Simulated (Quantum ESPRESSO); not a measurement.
# InSn2Te3 (P-3m1) in Quantum ESPRESSO: reference runs

How does InSn2Te3 come out in PBEsol? The cell is run as given, and energy against volume gives the equilibrium volume and stiffness.

All numbers are computed with Quantum ESPRESSO 7.5; they aren't measurements. Logs are shortened: lines on timing, memory, paths and dates and some standing lists are left out, and cuts for length are marked.

## Step 1: Starting point

It takes space group P-3m1 (No. 164, trigonal). The conventional cell has a = 4.460 Å, b = 4.460 Å, c = 11.001 Å, α = 90.00°, β = 90.00°, γ = 120.00°. Around Te (site symmetry -3m) lie 6 Sn at 3.17 Å. Te (site symmetry 3m) is surrounded by 3 Sn at 3.15 Å and 3 In at 3.16 Å. Around Sn (site symmetry 3m) lie 6 Te at 3.15 to 3.17 Å. In (site symmetry -3m) is surrounded by 6 Te at 3.16 Å.

The cell comes from a database or a generator and needn't be the stable form of this composition.

## Step 2: Single point, PBEsol

pw.in

```
&CONTROL
  calculation = 'scf'
  prefix = 'pwscf'
  outdir = './tmp'
  pseudo_dir = './pseudo'
  tprnfor = .true.
  tstress = .true.
  disk_io = 'low'
/
&SYSTEM
  ibrav = 0
  celldm(1) = 8
  nat = 6
  ntyp = 3
  ecutwfc = 68
  ecutrho = 544
  nbnd = 40
  occupations = 'smearing'
  smearing = 'fd'
  degauss = 0.00367493
/
&ELECTRONS
  conv_thr = 1.2d-09
  electron_maxstep = 120
  mixing_beta = 0.5
/
ATOMIC_SPECIES
Te   127.6000 te_pbesol_v1.uspp.F.UPF
Sn   118.7100 sn_pbesol_v1.4.uspp.F.UPF
In   114.8180 in_pbesol_v1.4.uspp.F.UPF
CELL_PARAMETERS alat
  1.0534526059309   0.0000000000000   0.0000000000000
 -0.5267263029654   0.9123167184178   0.0000000000000
  0.0000000000000   0.0000000000000   2.5987240057132
ATOMIC_POSITIONS crystal
Te     0.0000000000    0.0000000000    0.5000000000
Te     0.6666666667    0.3333333333    0.8342428200
Te     0.3333333333    0.6666666667    0.1657571800
Sn     0.6666666667    0.3333333333    0.3313333300
Sn     0.3333333333    0.6666666667    0.6686666700
In     0.0000000000    0.0000000000    0.0000000000
K_POINTS automatic
7 7 3 0 0 0
```

pp_density.in

```
&INPUTPP
  prefix = 'pwscf'
  outdir = './tmp'
  filplot = 'density.dat'
  plot_num = 0
/
&PLOT
  nfile = 1
  filepp(1) = 'density.dat'
  iflag = 3
  output_format = 6
  fileout = 'density.cube'
/
```

pp_potential.in

```
&INPUTPP
  prefix = 'pwscf'
  outdir = './tmp'
  filplot = 'potential.dat'
  plot_num = 11
/
&PLOT
  nfile = 1
  filepp(1) = 'potential.dat'
  iflag = 3
  output_format = 6
  fileout = 'potential.cube'
/
```

Potentials or basis: GBRV 1.5 PBEsol.

The run is started by

```
OMP_NUM_THREADS=1 mpirun -n 2 pw.x -nk 2 -in pw.in > pw.out
OMP_NUM_THREADS=1 mpirun -n 1 pp.x -in pp_density.in > pp_density.out
OMP_NUM_THREADS=1 mpirun -n 1 pp.x -in pp_potential.in > pp_potential.out
```

pw.out:

```text
This program is part of the open-source Quantum ESPRESSO suite
     for quantum simulation of materials; please cite
[... 13 lines left out ...]
     --------------------
     sticks:   dense  smooth     PW     G-vecs:    dense   smooth      PW
     Sum        2677    1345    367               274127    96769   14199

     Using Slab Decomposition

     bravais-lattice index     =            0
     lattice parameter (alat)  =       8.0000  a.u.
     unit-cell volume          =    1278.7650 (a.u.)^3
     number of atoms/cell      =            6
     number of atomic types    =            3
     number of electrons       =        59.00
     number of Kohn-Sham states=           40
     kinetic-energy cutoff     =      68.0000  Ry
     charge density cutoff     =     544.0000  Ry
     scf convergence threshold =      1.2E-09
     mixing beta               =       0.5000
     number of iterations used =            8  plain     mixing
     Exchange-correlation= SLA  PW   PSX  PSC
                           (   1   4  10   8   0   0   0)

     celldm(1)=   8.000000  celldm(2)=   0.000000  celldm(3)=   0.000000
     celldm(4)=   0.000000  celldm(5)=   0.000000  celldm(6)=   0.000000

     crystal axes: (cart. coord. in units of alat)
               a(1) = (   1.053453   0.000000   0.000000 )
               a(2) = (  -0.526726   0.912317   0.000000 )
               a(3) = (   0.000000   0.000000   2.598724 )

     reciprocal axes: (cart. coord. in units 2 pi/alat)
               b(1) = (  0.949260  0.548055 -0.000000 )
               b(2) = (  0.000000  1.096111  0.000000 )
               b(3) = (  0.000000 -0.000000  0.384804 )

     PseudoPot. # 1 for Te read from file:
     te_pbesol_v1.uspp.F.UPF
     Pseudo is Ultrasoft + core correction, Zval =  6.0
     Generated by new atomic code, or converted to UPF format
     Using radial grid of  891 points,  5 beta functions with:
                l(1) =   0
                l(2) =   0
                l(3) =   1
                l(4) =   1
                l(5) =   2
     Q(r) pseudized with  6 coefficients,  rinner =    1.800   1.800   1.800
                                                       1.800   1.800

     PseudoPot. # 2 for Sn read from file:
     sn_pbesol_v1.4.uspp.F.UPF
     Pseudo is Ultrasoft + core correction, Zval = 14.0
     Generated by new atomic code, or converted to UPF format
     Using radial grid of  891 points,  6 beta functions with:
                l(1) =   0
                l(2) =   0
                l(3) =   1
                l(4) =   1
                l(5) =   2
                l(6) =   2
     Q(r) pseudized with  8 coefficients,  rinner =    1.350   1.350   1.350
                                                       1.350   1.350

     PseudoPot. # 3 for In read from file:
     in_pbesol_v1.4.uspp.F.UPF
     Pseudo is Ultrasoft + core correction, Zval = 13.0
     Generated by new atomic code, or converted to UPF format
     Using radial grid of  889 points,  6 beta functions with:
                l(1) =   0
                l(2) =   0
                l(3) =   1
                l(4) =   1
                l(5) =   2
                l(6) =   2
     Q(r) pseudized with  6 coefficients,  rinner =    1.400   1.400   1.400
                                                       1.400   1.400

     atomic species   valence    mass     pseudopotential
     Te                6.00   127.60000     Te( 1.00)
     Sn               14.00   118.71000     Sn( 1.00)
     In               13.00   114.81800     In( 1.00)

     12 Sym. Ops., with inversion, found

   Cartesian axes

     site n.     atom                  positions (alat units)
         1        Te     tau(   1) = (   0.0000000   0.0000000   1.2993620  )
         2        Te     tau(   2) = (   0.5267263   0.3041056   2.1679668  )
         3        Te     tau(   3) = (  -0.0000000   0.6082111   0.4307572  )
         4        Sn     tau(   4) = (   0.5267263   0.3041056   0.8610439  )
         5        Sn     tau(   5) = (  -0.0000000   0.6082111   1.7376801  )
         6        In     tau(   6) = (   0.0000000   0.0000000   0.0000000  )

     number of k points=    20  Fermi-Dirac smearing, width (Ry)=  0.0037
                       cart. coord. in units 2pi/alat
        k(    1) = (   0.0000000   0.0000000   0.0000000), wk =   0.0136054
        k(    2) = (   0.0000000   0.0000000   0.1282681), wk =   0.0272109
        k(    3) = (   0.0000000   0.1565872   0.0000000), wk =   0.0816327
        k(    4) = (   0.0000000   0.1565872   0.1282681), wk =   0.0816327
        k(    5) = (   0.0000000   0.3131744   0.0000000), wk =   0.0816327
        k(    6) = (   0.0000000   0.3131744   0.1282681), wk =   0.0816327
[... 12 lines left out ...]
        k(   19) = (   0.0000000   0.4697617  -0.1282681), wk =   0.0816327
        k(   20) = (  -0.1356085   0.3914681  -0.1282681), wk =   0.1632653

     Dense  grid:   274127 G-vectors     FFT dimensions: (  64,  64, 160)

     Smooth grid:    96769 G-vectors     FFT dimensions: (  45,  45, 120)

     Initial potential from superposition of free atoms

     starting charge      55.4993, renormalised to      59.0000
     Starting wfcs are   39 randomized atomic wfcs +    1 random wfcs

     Self-consistent Calculation

     iteration #  1     ecut=    68.00 Ry     beta= 0.50
     Davidson diagonalization with overlap
     ethr =  1.00E-02,  avg # of iterations =  6.4

     total energy              =    -527.63169003 Ry
     estimated scf accuracy    <       6.29931740 Ry

     iteration #  2     ecut=    68.00 Ry     beta= 0.50
     Davidson diagonalization with overlap
     ethr =  1.00E-02,  avg # of iterations =  4.6

     total energy              =    -524.66955419 Ry
     estimated scf accuracy    <      48.76188519 Ry

     iteration #  3     ecut=    68.00 Ry     beta= 0.50
     Davidson diagonalization with overlap
     ethr =  1.00E-02,  avg # of iterations =  3.3
[... 57 lines left out ...]
     total energy              =    -530.45647472 Ry
     estimated scf accuracy    <       0.00000002 Ry

     iteration # 12     ecut=    68.00 Ry     beta= 0.50
     Davidson diagonalization with overlap
     ethr =  3.88E-11,  avg # of iterations =  4.7

     total energy              =    -530.45647474 Ry
     estimated scf accuracy    <          4.2E-09 Ry

     iteration # 13     ecut=    68.00 Ry     beta= 0.50
     Davidson diagonalization with overlap
     ethr =  7.06E-12,  avg # of iterations =  2.3

     End of self-consistent calculation

          k = 0.0000 0.0000 0.0000 ( 12055 PWs)   bands (ev):

   -14.1016 -14.1016 -14.0998 -14.0998 -14.0941 -14.0932 -14.0908 -14.0908
   -14.0879 -14.0879  -6.9855  -6.9855  -6.9567  -6.9449  -6.9449  -4.9131
    -4.1743  -4.0799   0.2842   0.9788   3.7443   5.7028   5.7381   5.7381
     5.9532   5.9532   5.9908   5.9908   7.2986   7.5847   8.7534   8.7534
     9.1295   9.2775   9.3671   9.3671  11.7145  11.8307  11.8307  12.5327

          k = 0.0000 0.0000 0.1283 ( 12054 PWs)   bands (ev):

   -14.1016 -14.1016 -14.0998 -14.0998 -14.0941 -14.0932 -14.0908 -14.0908
   -14.0879 -14.0879  -6.9855  -6.9855  -6.9566  -6.9449  -6.9449  -4.8285
    -4.5037  -3.7964  -0.1170   1.6529   3.2036   5.7385   5.7385   5.8928
     5.8928   6.0642   6.0642   6.1888   6.8860   7.8746   8.5011   8.5011
     8.5941   9.8849   9.8849  10.0162  11.0995  11.2814  11.2814  12.5952

          k = 0.0000 0.1566 0.0000 ( 12089 PWs)   bands (ev):
[... 97 lines left out ...]
   -14.1086 -14.1050 -14.1032 -14.0994 -14.0904 -14.0900 -14.0871 -14.0870
   -14.0861 -14.0842  -7.0334  -7.0073  -6.9450  -6.9413  -6.9345  -3.6173
    -3.4304  -3.3714   0.0781   0.1609   1.7081   3.0466   3.1180   3.4775
     4.5758   4.5977   5.5130   5.8374   5.8916   6.6406   9.4433   9.6906
    10.0242  10.4047  11.1562  11.2743  12.4065  12.5950  12.6199  13.0332

          k = 0.2712 0.4698 0.1283 ( 12115 PWs)   bands (ev):

   -14.1086 -14.1050 -14.1032 -14.0994 -14.0904 -14.0900 -14.0871 -14.0870
   -14.0861 -14.0842  -7.0334  -7.0073  -6.9450  -6.9414  -6.9345  -3.5916
    -3.4888  -3.3389   0.0414   0.1859   1.7193   3.0183   3.5392   3.7194
     3.7587   4.5779   4.7282   6.1213   6.8048   7.2308   8.6456   9.1366
     9.7224  10.9129  11.1913  12.0463  12.0945  12.3368  12.7520  12.8097

          k = 0.0000 0.1566-0.1283 ( 12073 PWs)   bands (ev):

   -14.1035 -14.1011 -14.1009 -14.0992 -14.0935 -14.0926 -14.0905 -14.0897
   -14.0882 -14.0872  -6.9993  -6.9832  -6.9538  -6.9467  -6.9429  -4.6842
    -4.3685  -3.6992   0.0088   1.5009   2.7465   4.6489   5.2079   5.2950
     5.4432   5.8228   6.0029   6.7437   6.7874   7.4073   8.8597   8.9180
     9.0582  10.0292  10.0647  10.7416  11.1282  11.3815  11.4346  11.9259

          k = 0.0000 0.3132-0.1283 ( 12113 PWs)   bands (ev):

   -14.1078 -14.1037 -14.1008 -14.0977 -14.0938 -14.0905 -14.0901 -14.0873
   -14.0869 -14.0851  -7.0302  -6.9798  -6.9539  -6.9431  -6.9363  -4.2959
    -4.0047  -3.4897   0.2147   0.8716   2.1734   3.2634   4.6004   4.6513
     5.0680   5.2365   5.7854   5.9715   6.1769   7.3244   9.1520   9.2640
     9.5891  10.0720  10.2682  10.5557  11.1358  12.3179  12.3902  12.7525

          k = 0.0000 0.4698-0.1283 ( 12123 PWs)   bands (ev):

   -14.1113 -14.1060 -14.1011 -14.0969 -14.0945 -14.0909 -14.0884 -14.0854
   -14.0843 -14.0830  -7.0536  -6.9789  -6.9568  -6.9370  -6.9291  -3.8448
    -3.5907  -3.4093  -0.1458   0.4998   1.9506   3.1491   3.4395   4.3526
     4.4361   4.8476   5.5538   5.9237   5.9855   7.7602   8.2670   8.7508
     8.9917  10.2374  10.7833  10.7843  12.2660  12.7495  12.7673  12.8063

          k =-0.1356 0.3915-0.1283 ( 12135 PWs)   bands (ev):

   -14.1091 -14.1050 -14.1013 -14.0982 -14.0930 -14.0900 -14.0895 -14.0869
   -14.0855 -14.0838  -7.0398  -6.9877  -6.9520  -6.9420  -6.9321  -3.9709
    -3.7299  -3.3795   0.1899   0.4765   1.8791   3.1118   3.8178   4.0817
     4.5650   4.9405   5.1266   5.8759   6.8797   7.3870   8.6426   9.0164
     9.2354  10.7142  10.7690  11.4234  11.8622  12.0958  12.3992  12.7268

     the Fermi energy is     7.3756 ev

!    total energy              =    -530.45647474 Ry
     estimated scf accuracy    <          2.7E-10 Ry
     smearing contrib. (-TS)   =      -0.00199041 Ry
     internal energy E=F+TS    =    -530.45448433 Ry

     The total energy is F=E-TS. E is the sum of the following terms:
     one-electron contribution =    -198.85315023 Ry
     hartree contribution      =     135.28144891 Ry
     xc contribution           =    -165.41452821 Ry
     ewald contribution        =    -301.46825480 Ry

     convergence has been achieved in  13 iterations

     Forces acting on atoms (cartesian axes, Ry/au):

     atom    1 type  1   force =     0.00000000    0.00000000    0.00000000
     atom    2 type  1   force =     0.00000000   -0.00000000   -0.00101961
     atom    3 type  1   force =     0.00000000    0.00000000    0.00101961
     atom    4 type  2   force =     0.00000000    0.00000000   -0.00007414
     atom    5 type  2   force =     0.00000000    0.00000000    0.00007414
     atom    6 type  3   force =     0.00000000    0.00000000    0.00000000

     Total force =     0.001446     Total SCF correction =     0.000106

     Computing stress (Cartesian axis) and pressure

          total   stress  (Ry/bohr**3)                   (kbar)     P=      -20.14
  -0.00013759   0.00000000  -0.00000000          -20.24        0.00       -0.00
   0.00000000  -0.00013759  -0.00000000            0.00      -20.24       -0.00
   0.00000000   0.00000000  -0.00013544            0.00        0.00      -19.92

=------------------------------------------------------------------------------=
   JOB DONE.
=------------------------------------------------------------------------------=
```

It took 2.2 min on 2 MPI ranks of Intel Xeon 6975P-C (Granite Rapids), shared host; peak memory 1.4 GiB.

What came out:

```yaml
Free_energy: -7217.2280 eV
Pressure: -2.0 GPa
Largest_force: 0.026 eV/Å
Band_gap_on_the_k_mesh: none (metal or under the smearing width)
```

Forces in eV/Å, atoms in the order of the input:
```
Te   0.000  0.000  0.000
Te   0.000  0.000 -0.026
Te   0.000  0.000  0.026
Sn   0.000  0.000 -0.002
Sn   0.000  0.000  0.002
In   0.000  0.000  0.000
```

Levels at points of the mesh, in eV from the Fermi level:
| k point | band 27 | band 28 | band 29 | band 30 | band 31 | band 32 |
| --- | --- | --- | --- | --- | --- | --- |
| (0.00, 0.00, 0.00) | -1.38 | -1.38 | -0.08 | 0.21 | 1.38 | 1.38 |

The run has no spin-orbit coupling, so splittings on Te are missing.

## Step 3: Single point, PBEsol, 29.69 Å³/atom

Changes to pw.in since step 2:

```diff
@@ -5,5 +5,4 @@
   pseudo_dir = './pseudo'
-  tprnfor = .true.
   tstress = .true.
-  disk_io = 'low'
+  disk_io = 'nowf'
 /
@@ -11,3 +10,2 @@
   ibrav = 0
-  celldm(1) = 8
   nat = 6
@@ -30,6 +28,6 @@
 In   114.8180 in_pbesol_v1.4.uspp.F.UPF
-CELL_PARAMETERS alat
-  1.0534526059309   0.0000000000000   0.0000000000000
- -0.5267263029654   0.9123167184178   0.0000000000000
-  0.0000000000000   0.0000000000000   2.5987240057132
+CELL_PARAMETERS angstrom
+   4.3686649637    0.0000000000    0.0000000000
+  -2.1843324819    3.7833748392    0.0000000000
+   0.0000000000    0.0000000000   10.7769010682
 ATOMIC_POSITIONS crystal
```

Potentials or basis: GBRV 1.5 PBEsol.

The run is started by

```
OMP_NUM_THREADS=1 mpirun -n 2 pw.x -nk 2 -in pw.in > pw.out
```

Run time: 1.9 min. Hardware: 2 MPI ranks of Intel Xeon 6975P-C (Granite Rapids), shared host; peak memory 1.3 GiB.

The run converged. Its results:

- Free energy: -7217.2573 eV
- Pressure: 0.8 GPa
- Band gap on the k mesh: none (metal or under the smearing width)

## Step 4: Single point, PBEsol, 30.32 Å³/atom

Changes to pw.in since step 3:

```diff
@@ -29,5 +29,5 @@
 CELL_PARAMETERS angstrom
-   4.3686649637    0.0000000000    0.0000000000
-  -2.1843324819    3.7833748392    0.0000000000
-   0.0000000000    0.0000000000   10.7769010682
+   4.3994312236    0.0000000000    0.0000000000
+  -2.1997156118    3.8100192018    0.0000000000
+   0.0000000000    0.0000000000   10.8527972382
 ATOMIC_POSITIONS crystal
```

The run is started by

```
OMP_NUM_THREADS=1 mpirun -n 2 pw.x -nk 2 -in pw.in > pw.out
```

It took 1.9 min on 2 MPI ranks of Intel Xeon 6975P-C (Granite Rapids), shared host; peak memory 1.3 GiB.

It converged, with:

* Free energy: -7217.2700 eV
* Pressure: -0.3 GPa
* Band gap on the k mesh: none (metal or under the smearing width)

## Step 5: Single point, PBEsol, 30.95 Å³/atom

Changes to pw.in since step 4:

```diff
@@ -29,5 +29,5 @@
 CELL_PARAMETERS angstrom
-   4.3994312236    0.0000000000    0.0000000000
-  -2.1997156118    3.8100192018    0.0000000000
-   0.0000000000    0.0000000000   10.8527972382
+   4.4297730874    0.0000000000    0.0000000000
+  -2.2148865437    3.8362960267    0.0000000000
+   0.0000000000    0.0000000000   10.9276464810
 ATOMIC_POSITIONS crystal
```

The run is started by

```
OMP_NUM_THREADS=1 mpirun -n 2 pw.x -nk 2 -in pw.in > pw.out
```

It took 2.1 min on 2 MPI ranks of Intel Xeon 6975P-C (Granite Rapids), shared host; peak memory 1.3 GiB.

Results (log left out):

- Free energy: -7217.2594 eV
- Pressure: -1.2 GPa
- Band gap on the k mesh: none (metal or under the smearing width)

## Step 6: Single point, PBEsol, 31.58 Å³/atom

Changes to pw.in since step 5:

```diff
@@ -29,5 +29,5 @@
 CELL_PARAMETERS angstrom
-   4.4297730874    0.0000000000    0.0000000000
-  -2.2148865437    3.8362960267    0.0000000000
-   0.0000000000    0.0000000000   10.9276464810
+   4.4597048946    0.0000000000    0.0000000000
+  -2.2298524473    3.8622177321    0.0000000000
+   0.0000000000    0.0000000000   11.0014841700
 ATOMIC_POSITIONS crystal
```

Potentials or basis: GBRV 1.5 PBEsol.

The run is started by

```
OMP_NUM_THREADS=1 mpirun -n 2 pw.x -nk 2 -in pw.in > pw.out
```

It took 2 min on 2 MPI ranks of Intel Xeon 6975P-C (Granite Rapids), shared host; peak memory 1.3 GiB.

The run converged. Its results:

```yaml
Free_energy: -7217.2280 eV
Pressure: -2.0 GPa
Band_gap_on_the_k_mesh: none (metal or under the smearing width)
```

## Step 7: Single point, PBEsol, 32.21 Å³/atom

Changes to pw.in since step 6:

```diff
@@ -29,5 +29,5 @@
 CELL_PARAMETERS angstrom
-   4.4597048946    0.0000000000    0.0000000000
-  -2.2298524473    3.8622177321    0.0000000000
-   0.0000000000    0.0000000000   11.0014841700
+   4.4892402248    0.0000000000    0.0000000000
+  -2.2446201124    3.8877960784    0.0000000000
+   0.0000000000    0.0000000000   11.0743438044
 ATOMIC_POSITIONS crystal
```

The run is started by

```
OMP_NUM_THREADS=1 mpirun -n 2 pw.x -nk 2 -in pw.in > pw.out
```

Run time: 2 min. Hardware: 2 MPI ranks of Intel Xeon 6975P-C (Granite Rapids), shared host; peak memory 1.4 GiB.

The run converged. Its results:

- Free energy: -7217.1780 eV
- Pressure: -2.7 GPa
- Band gap on the k mesh: none (metal or under the smearing width)

## Step 8: Single point, PBEsol, 32.85 Å³/atom

Changes to pw.in since step 7:

```diff
@@ -29,5 +29,5 @@
 CELL_PARAMETERS angstrom
-   4.4892402248    0.0000000000    0.0000000000
-  -2.2446201124    3.8877960784    0.0000000000
-   0.0000000000    0.0000000000   11.0743438044
+   4.5183919522    0.0000000000    0.0000000000
+  -2.2591959761    3.9130422149    0.0000000000
+   0.0000000000    0.0000000000   11.1462571428
 ATOMIC_POSITIONS crystal
```

The run is started by

```
OMP_NUM_THREADS=1 mpirun -n 2 pw.x -nk 2 -in pw.in > pw.out
```

It took 2.2 min on 2 MPI ranks of Intel Xeon 6975P-C (Granite Rapids), shared host; peak memory 1.4 GiB.

It converged, with:

```
Free energy            : -7217.1118 eV
Pressure               : -3.4 GPa
Band gap on the k mesh : none (metal or under the smearing width)
```

## Step 9: Single point, PBEsol, 33.48 Å³/atom

Changes to pw.in since step 8:

```diff
@@ -29,5 +29,5 @@
 CELL_PARAMETERS angstrom
-   4.5183919522    0.0000000000    0.0000000000
-  -2.2591959761    3.9130422149    0.0000000000
-   0.0000000000    0.0000000000   11.1462571428
+   4.5471722948    0.0000000000    0.0000000000
+  -2.2735861474    3.9379667226    0.0000000000
+   0.0000000000    0.0000000000   11.2172543254
 ATOMIC_POSITIONS crystal
```

Potentials or basis: GBRV 1.5 PBEsol.

The run is started by

```
OMP_NUM_THREADS=1 mpirun -n 2 pw.x -nk 2 -in pw.in > pw.out
```

Run time: 2.1 min. Hardware: 2 MPI ranks of Intel Xeon 6975P-C (Granite Rapids), shared host; peak memory 1.4 GiB.

It converged, with:

| Property | Result |
| --- | --- |
| Free energy | -7217.0308 eV |
| Pressure | -4.0 GPa |
| Band gap on the k mesh | none (metal or under the smearing width) |

## Step 10: Equation of state, PBEsol

Potentials or basis: GBRV 1.5 PBEsol.

No new run: the results of the series are fitted here.

What came out:

```
Equilibrium volume                        : 30.34 Å³/atom
Bulk modulus at fixed shape and positions : 47 GPa
Pressure derivative of the bulk modulus   : 4.7
```

Energy against volume, from the lowest point:
```csv
volume (Å³/atom),energy (meV/atom)
29.687,2.13
30.319,0.00
30.951,1.77
31.582,7.00
32.214,15.34
32.846,26.38
33.477,39.87
```

Caveat: the cell was scaled at fixed shape and fractional positions, which overstates the stiffness of a crystal with free parameters, most of all of layers and chains. Spin-orbit coupling is left out, which matters for the levels of Te.
